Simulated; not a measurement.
# LaInO3: lattice vibrations and screening, part 3 of 4

The task, for LaInO3: relax the cell, tighten the relaxation for response calculations and compute the phonons at Γ and, if it has a gap, its response to an electric field.

DFT PBE, scalar-relativistic, plane waves, PAW. The steps go on from the part before.

## 5. A stricter relaxation

Response functions are second derivatives at a minimum, so forces and stress are first brought close to zero on the mesh and occupations that the response runs use.

Contents of input.yaml:

```yaml
crystal:
  lattice:
    - [6.0084478141, 0.0, 0.0]
    - [0.0, 8.3451071959, 0.0]
    - [0.0, 0.0, 5.7697553721]
  atoms:
    - { symbol: La, position: [0.9447214769, 0.25, 0.0170806478] }
    - { symbol: La, position: [0.5552785231, 0.75, 0.5170806478] }
    - { symbol: La, position: [0.4447214769, 0.25, 0.4829193522] }
    - { symbol: La, position: [0.0552785231, 0.75, 0.9829193522] }
    - { symbol: In, position: [0.0, 0.0, 0.5] }
    - { symbol: In, position: [0.5, 0.0, 0.0] }
    - { symbol: In, position: [0.5, 0.5, 0.0] }
    - { symbol: In, position: [0.0, 0.5, 0.5] }
    - { symbol: O, position: [0.0499745515, 0.25, 0.6190216636] }
    - { symbol: O, position: [0.4500254485, 0.75, 0.1190216636] }
    - { symbol: O, position: [0.5499745515, 0.25, 0.8809783364] }
    - { symbol: O, position: [0.9500254485, 0.75, 0.3809783364] }
    - { symbol: O, position: [0.1972859462, 0.063140829, 0.1950863192] }
    - { symbol: O, position: [0.3027140538, 0.936859171, 0.6950863192] }
    - { symbol: O, position: [0.6972859462, 0.436859171, 0.3049136808] }
    - { symbol: O, position: [0.8027140538, 0.563140829, 0.8049136808] }
    - { symbol: O, position: [0.8027140538, 0.936859171, 0.8049136808] }
    - { symbol: O, position: [0.6972859462, 0.063140829, 0.3049136808] }
    - { symbol: O, position: [0.3027140538, 0.563140829, 0.6950863192] }
    - { symbol: O, position: [0.1972859462, 0.436859171, 0.1950863192] }
basis:
  ecutwfc: 420
kpoints:
  mp_grid: { grid: [4, 4, 4] }
hamiltonian:
  xc: pbe
scf:
  occupations: { method: fixed }
output:
  forces: true
  stress: true
  eigenvalues: true
relax:
  adjacent_minimum: "off"
  f_tol: 0.001
  max_steps: 60
  cell: { stress_tol: 0.01 }
```

On the command line:

```bash
> dft run input.yaml --threads 8 --pin off --max-ram 22528MiB --backend cpu --events-out ev --progress --plain --runs-dir out
```

Standard output:

```text
Warning: RAYON_NUM_THREADS=8 ignored (pool sized by the plan → 8); use --threads N
Engine: dft, x86_64-unknown-linux-gnu
Pseudopotentials: kind: paw
Pseudopotential: La, paw, valence charge 11, recommended cutoff 420 eV (normal), La.paw
Pseudopotential: In, paw, valence charge 13, recommended cutoff 420 eV (normal), In.paw
Pseudopotential: O, paw, valence charge 6, recommended cutoff 420 eV (normal), O.paw
Functional definition: PBE
  parameter kappa = 0.804
  parameter beta = 0.06672455060314922
  exchange = pbe_x(kappa = kappa, mu = beta*pi^2/3)
  correlation = pbe_c(beta = beta)
Crystal: 20 atoms, lattice volume = 289.302 Å³
Basis set: ecut = 420 eV, 5641 PW (Γ), exchange–correlation on 90×120×80 points (8 copies of the dense FFT grid, shifted against one another)
Bands: 104, of which v1, the nominal top of the filled ones, is band 84 counted from 1 (83 counted from 0)
Symmetry: 8 space group operations
Space group: Pnma (ITA 62), of the structure as read, at distance tolerance 6.6e-5 Å
k-points: 27 of 64
Non-local potential: La, projectors of the file, l = 0: 3, l = 1: 2, l = 2: 2, l = 3: 3
Non-local potential: In, projectors of the file, l = 0: 2, l = 1: 2, l = 2: 2, l = 3: 2
Non-local potential: O, projectors of the file, l = 0: 2, l = 1: 2, l = 2: 1
PAW form: soft (Blöchl's): semilocal exchange-correlation on the pseudo side does not see the compensation charge
PAW one-centre angular grid: La, 590 points (default); XC on 64 Gauss nodes
PAW one-centre angular grid: In, 590 points (default); XC on 64 Gauss nodes
PAW one-centre angular grid: O, 110 points (default); XC on 64 Gauss nodes
Initial density: superposition of atomic densities (neutral atoms: chi_scale 0, normalization atom), corrected by the library's trained network
Initial wavefunctions: pseudopotential atomic-orbital guess
Functional: x = pbe(κ = 0.804, μ = 0.2195149727645171), c = pbe(β = 0.06672455060314922)
SCF iter   1: F=—  HF=-54221.021381 eV  |F-HF|=—  |Δ(HF+E_count)|=         —  Δρ=2.24e-3  dr2=7.98e-3  ethr=1.77e-3  ⟨swp⟩=4.0  Hψ=9810  notcnv=0  defer=400
preconditioner: auto → Resta (q_TF=auto, 2.492 Å⁻¹)  ε∞=5.4  [insulator: Δε(μ)=2.741 eV  Ē_g=13.135 eV  n_scr=78 (ndim 8)  ℏωp=27.6 eV  f_vac=0.000  ε∞_Penn≈5.4]
SCF iter   2: F=—  HF=-54221.024351 eV  |F-HF|=—  |Δ(HF+E_count)|=   2.97e-3  Δρ=1.28e-3  dr2=2.01e-3  ethr=4.75e-6  ⟨swp⟩=3.4  Hψ=5637  notcnv=0  defer=483
SCF iter   3: F=—  HF=-54221.025937 eV  |F-HF|=—  |Δ(HF+E_count)|=   1.59e-3  Δρ=6.09e-4  dr2=9.93e-4  ethr=1.20e-6  ⟨swp⟩=2.0  Hψ=4701  notcnv=0  defer=480
SCF iter   4: F=—  HF=-54221.025981 eV  |F-HF|=—  |Δ(HF+E_count)|=   4.40e-5  Δρ=1.00e-4  dr2=3.24e-5  ethr=5.91e-7  ⟨swp⟩=2.0  Hψ=3480  notcnv=0  defer=453
SCF iter   5: F=—  HF=-54221.025653 eV  |F-HF|=—  |Δ(HF+E_count)|=   3.28e-4  Δρ=3.96e-5  dr2=4.13e-6  ethr=1.93e-8  ⟨swp⟩=2.4  Hψ=4685  notcnv=0  defer=415
SCF iter   6: F=—  HF=-54221.025655 eV  |F-HF|=—  |Δ(HF+E_count)|=   1.56e-6  Δρ=2.84e-5  dr2=1.98e-6  ethr=2.46e-9  ⟨swp⟩=2.0  Hψ=4657  notcnv=0  defer=419
SCF iter   7: F=—  HF=-54221.025654 eV  |F-HF|=—  |Δ(HF+E_count)|=   2.20e-7  Δρ=6.11e-6  dr2=1.01e-7  ethr=1.18e-9  ⟨swp⟩=2.0  Hψ=4482  notcnv=0  defer=417
SCF iter   8: F=-54221.025655 eV  HF=-54221.025655 eV  |F-HF|=3.39e-9  |Δ(HF+E_count)|=   1.22e-7  Δρ=1.02e-6  dr2=3.54e-9  ethr=5.95e-11  ⟨swp⟩=13.1  Hψ=14774  notcnv=0
SCF 1 converged in 8 iterations: F = -54221.025655 eV  dr2 = 3.54e-9
relax step   1: F+E_penalty+E_count = -54221.02565455 eV  Δ(F+E_penalty+E_count) = +0.000e0 eV  max|allowed force component| = 1.445e-3 eV/Å  Δτ_max = 0.0000 Å  P = +0.010 GPa  Ω = 289.302 Å³  (8 SCF iters, dr2 threshold 1.00e-7 eV, accepted)
[... 12 lines left out ...]
relax step   2: F+E_penalty+E_count = -54221.02555975 eV  Δ(F+E_penalty+E_count) = +9.481e-5 eV  max|allowed force component| = 2.716e-3 eV/Å  Δτ_max = 0.0005 Å  P = -0.005 GPa  Ω = 289.329 Å³  energy of the carried Pulay correction = -9.275e-5 eV  (6 SCF iters, dr2 threshold 8.58e-10 eV, rejected (line search))
[... 12 lines left out ...]
relax step   3: F+E_penalty+E_count = -54221.02558460 eV  Δ(F+E_penalty+E_count) = +6.995e-5 eV  max|allowed force component| = 4.006e-4 eV/Å  Δτ_max = 0.0002 Å  P = -0.002 GPa  Ω = 289.324 Å³  energy of the carried Pulay correction = -7.445e-5 eV  (8 SCF iters, accepted)
[... 9 lines left out ...]
relax step   4: F+E_penalty+E_count = -54221.02558532 eV  Δ(F+E_penalty+E_count) = -7.172e-7 eV  max|allowed force component| = 4.003e-4 eV/Å  Δτ_max = 0.0000 Å  P = -0.001 GPa  Ω = 289.324 Å³  stress off target by 6.27e-3 GPa  SCF on the basis re-selected at this cell (its energy is not comparable with the rows above)  (5 SCF iters)
basis re-selected at this cell: Δ(F+E_penalty+E_count) = -7.172e-7 eV, ΔP = +0.000 GPa vs the last step (what re-selecting the basis moved, of the pressure what is left beyond the Pulay correction that the steps carried, after the strain that the cell walked since its last selection, with what the two solves' SCF thresholds leave and, on support functions, any second-order correction that the steps lacked; it is no measure of the basis error at this ecutwfc). This SCF's stress stands 6.27e-3 GPa from its target on what of the cell is left free (relax.cell.stress_tol is 1.00e-2 GPa) and its largest allowed force component is 4.00e-4 eV/Å (relax.f_tol is 1.00e-3 eV/Å): within both
SCF converged after 5 iterations
Free energy (F): -54221.025585 eV
Harris-Foulkes:  -54221.025585 eV  (|F-HF|=0.00e0)
Internal energy: -54221.025585 eV  (E = F + TS)
E sigma→0 (E₀):  -54221.025585 eV
Fermi energy:    9.467031 eV
--- Per-component energies (eV) ---
  E_band       = 37.814169
  E_kinetic    = 3849.121798
  E_local      = -9120.928737  (includes V_loc(G=0)·N_el)
  E_nonlocal   = 2446.123860
  E_hartree    = 3457.455319
  E_xc         = -2302.652236
  E_vxc        = -2117.149933  (∫ρ·V_xc dr)
  E_paw        = -40207.443392  (= ΣΔE_a)
  E_vpaw       = -1934.292378  (= ΣTr[D̂ρ^β])
  E_aug_tail   = 0.028931  (compensation charges beyond the density's cutoff)
  E_ewald      = -12342.731128
  E_smearing   = -0.000000  (= −TS)
  E_closure    = 0.000000  (closes the sum)
  Σ components = -54221.025585   (vs F -54221.025585, Δ=0.00e0)
--- Forces (eV/Å), atoms counted from 1 ---
  atom   1  La     0.00037676    -0.00000000    -0.00008127
  atom   2  La    -0.00037676     0.00000000    -0.00008127
  atom   3  La     0.00037676    -0.00000000     0.00008127
  atom   4  La    -0.00037676     0.00000000     0.00008127
  atom   5  In     0.00000000    -0.00000000    -0.00000000
  atom   6  In     0.00000000    -0.00000000    -0.00000000
  atom   7  In     0.00000000     0.00000000     0.00000000
  atom   8  In     0.00000000    -0.00000000     0.00000000
  atom   9  O      0.00028368     0.00000000     0.00030530
  atom  10  O     -0.00028368    -0.00000000     0.00030530
  atom  11  O      0.00028368     0.00000000    -0.00030530
  atom  12  O     -0.00028368    -0.00000000    -0.00030530
  atom  13  O     -0.00020570    -0.00014978    -0.00040030
  atom  14  O      0.00020570     0.00014978    -0.00040030
  atom  15  O     -0.00020570     0.00014978     0.00040030
  atom  16  O      0.00020570    -0.00014978     0.00040030
  atom  17  O      0.00020570     0.00014978     0.00040030
  atom  18  O     -0.00020570    -0.00014978     0.00040030
  atom  19  O      0.00020570    -0.00014978    -0.00040030
  atom  20  O     -0.00020570     0.00014978    -0.00040030
  max |Σ_I F_I| component: 7.86e-19 eV/Å
--- Stress (GPa, compression-positive) ---
       -0.001134      -0.000000      -0.000000
       -0.000000       0.004037       0.000000
       -0.000000       0.000000      -0.006272
  P = ⅓ Tr σ = -0.0011 GPa (-0.011 kbar)
--- Band table (eV; the first three rows and the last of 27) ---
  k-point 0: bands = ["-20.4191", "-20.3926", "-20.3434", "-20.3232", "-7.6843", "-7.4764", "-7.4300", "-7.4069", "-7.3676", "-7.1047", "-6.9615", "-6.9524", "-6.7751", "-6.6453", "-6.4460", "-6.4308", "-4.2832", "-4.2520", "-4.2309", "-4.2030", "-4.0807", "-3.9322", "-3.7069", "-3.6998", "-3.6259", "-3.5095", "-3.0843", "-2.9229", "-2.9228", "-2.9193", "-2.9160", "-2.6995", "-2.6626", "-2.6621", "-2.6394", "-2.6186", "-2.6075", "-2.6041", "-2.5946", "-2.5823", "-2.5782", "-2.5766", "-2.5710", "-2.3601", "-2.2165", "-1.6249", "-1.5299", "-1.4942", "3.6083", "4.6301", "5.8013", "5.8974", "6.1555", "6.3435", "6.4516", "6.5895", "6.8576", "7.0402", "7.2937", "7.5158", "7.7518", "7.9734", "8.0007", "8.0728", "8.0824", "8.3121", "8.3458", "8.3794", "8.4026", "8.4554", "8.4955", "8.5617", "8.5718", "8.6944", "8.7514", "8.7872", "8.9797", "8.9897", "9.0571", "9.1352", "9.1428", "9.2134", "9.3060", "9.4670", "12.1932", "14.2513", "14.2603", "14.2853", "14.3083", "14.3402", "14.3612", "14.3934", "14.4166", "14.4246", "14.4426", "14.4531", "14.4671", "14.4672", "14.4824", "14.4874", "14.5207", "14.5247", "14.5292", "14.5617"]
[... 3 lines left out ...]
--- Relaxed structure (3 steps of the walk, 2 accepted, 1 SCFs on fresh bases) ---
  F+E_penalty+E_count = -54221.02558532 eV   max|allowed force component| = 4.003e-4 eV/Å   (the final SCF, on the basis selected at the relaxed cell)
  cell:  # Å, volume = 289.3235 Å³
    - [6.007977041784368, 1.7496542713463832e-34, -1.7496542713463832e-34]
    - [2.430087254130034e-34, 8.345538688130171, 7.060164146505628e-20]
    - [-1.6801472599509691e-34, 4.881353714931571e-20, 5.770336387558357]
  atoms:
    - { symbol: La, position: [0.9447140780555133, 0.25, 0.017041396269714383] }
    - { symbol: La, position: [0.5552859219444868, 0.7499999999999999, 0.5170413962697143] }
    - { symbol: La, position: [0.4447140780555133, 0.25, 0.4829586037302856] }
    - { symbol: La, position: [0.05528592194448669, 0.7499999999999999, 0.9829586037302855] }
    - { symbol: In, position: [-2.2555787410294465e-22, 0.0, 0.5] }
    - { symbol: In, position: [0.5, -9.01505956563255e-38, -1.174445559824155e-22] }
    - { symbol: In, position: [0.5, 0.5, -1.1744455598241587e-22] }
    - { symbol: In, position: [-2.2555787410294465e-22, 0.5, 0.5] }
    - { symbol: O, position: [0.04994489556445994, 0.25, 0.6190269519441263] }
    - { symbol: O, position: [0.45005510443554, 0.7499999999999999, 0.11902695194412624] }
    - { symbol: O, position: [0.54994489556446, 0.25, 0.8809730480558737] }
    - { symbol: O, position: [0.9500551044355401, 0.7499999999999999, 0.38097304805587373] }
    - { symbol: O, position: [0.1972565936723718, 0.06312855618537178, 0.19507007638967677] }
    - { symbol: O, position: [0.3027434063276282, 0.9368714438146281, 0.6950700763896767] }
    - { symbol: O, position: [0.6972565936723718, 0.4368714438146281, 0.30492992361032323] }
    - { symbol: O, position: [0.8027434063276283, 0.5631285561853716, 0.8049299236103232] }
    - { symbol: O, position: [0.8027434063276283, 0.9368714438146281, 0.8049299236103232] }
    - { symbol: O, position: [0.6972565936723718, 0.06312855618537178, 0.30492992361032323] }
    - { symbol: O, position: [0.3027434063276282, 0.5631285561853716, 0.6950700763896767] }
    - { symbol: O, position: [0.1972565936723718, 0.4368714438146281, 0.19507007638967677] }
```

Wall time 44 s (8 threads of Intel Xeon Platinum 8259CL at 2.50GHz (Skylake/Cascade Lake), shared host); peak memory 2.1 GiB.

The steps of the relaxation:

| step | energy from step 1 (eV/cell) | largest force component (eV/Å) | pressure (GPa) | volume (Å³) |
| --- | --- | --- | --- | --- |
| 1 | 0.0000 | 0.0014 | 0.01 | 289.30 |
| 2 | 0.0001 | 0.0027 | 0.00 | 289.33 |
| 3 | 0.0001 | 0.0004 | 0.00 | 289.32 |
| 4 | 0.0001 | 0.0004 | 0.00 | 289.32 |

Step 1 is the start. Step 4 repeats the geometry before it on a plane-wave basis chosen anew for that cell, so its energy need not be comparable with the rows above. Step 2 was tried and not accepted.

|  | before | after | change |
| --- | --- | --- | --- |
| a (Å) | 6.008 | 6.008 | 0.0 % |
| b (Å) | 8.345 | 8.346 | 0.0 % |
| c (Å) | 5.770 | 5.770 | 0.0 % |
| volume (Å³/atom) | 14.47 | 14.47 | 0.0 % |
| shortest distance (Å) | 2.186 | 2.186 | 0.0 % |
| space group (0.01 Å) | Pnma | Pnma | same |

Forces and stress were held to the start's 8 operations: a distortion of lower symmetry was not tested.

(Part 3 of 4 ends here.)
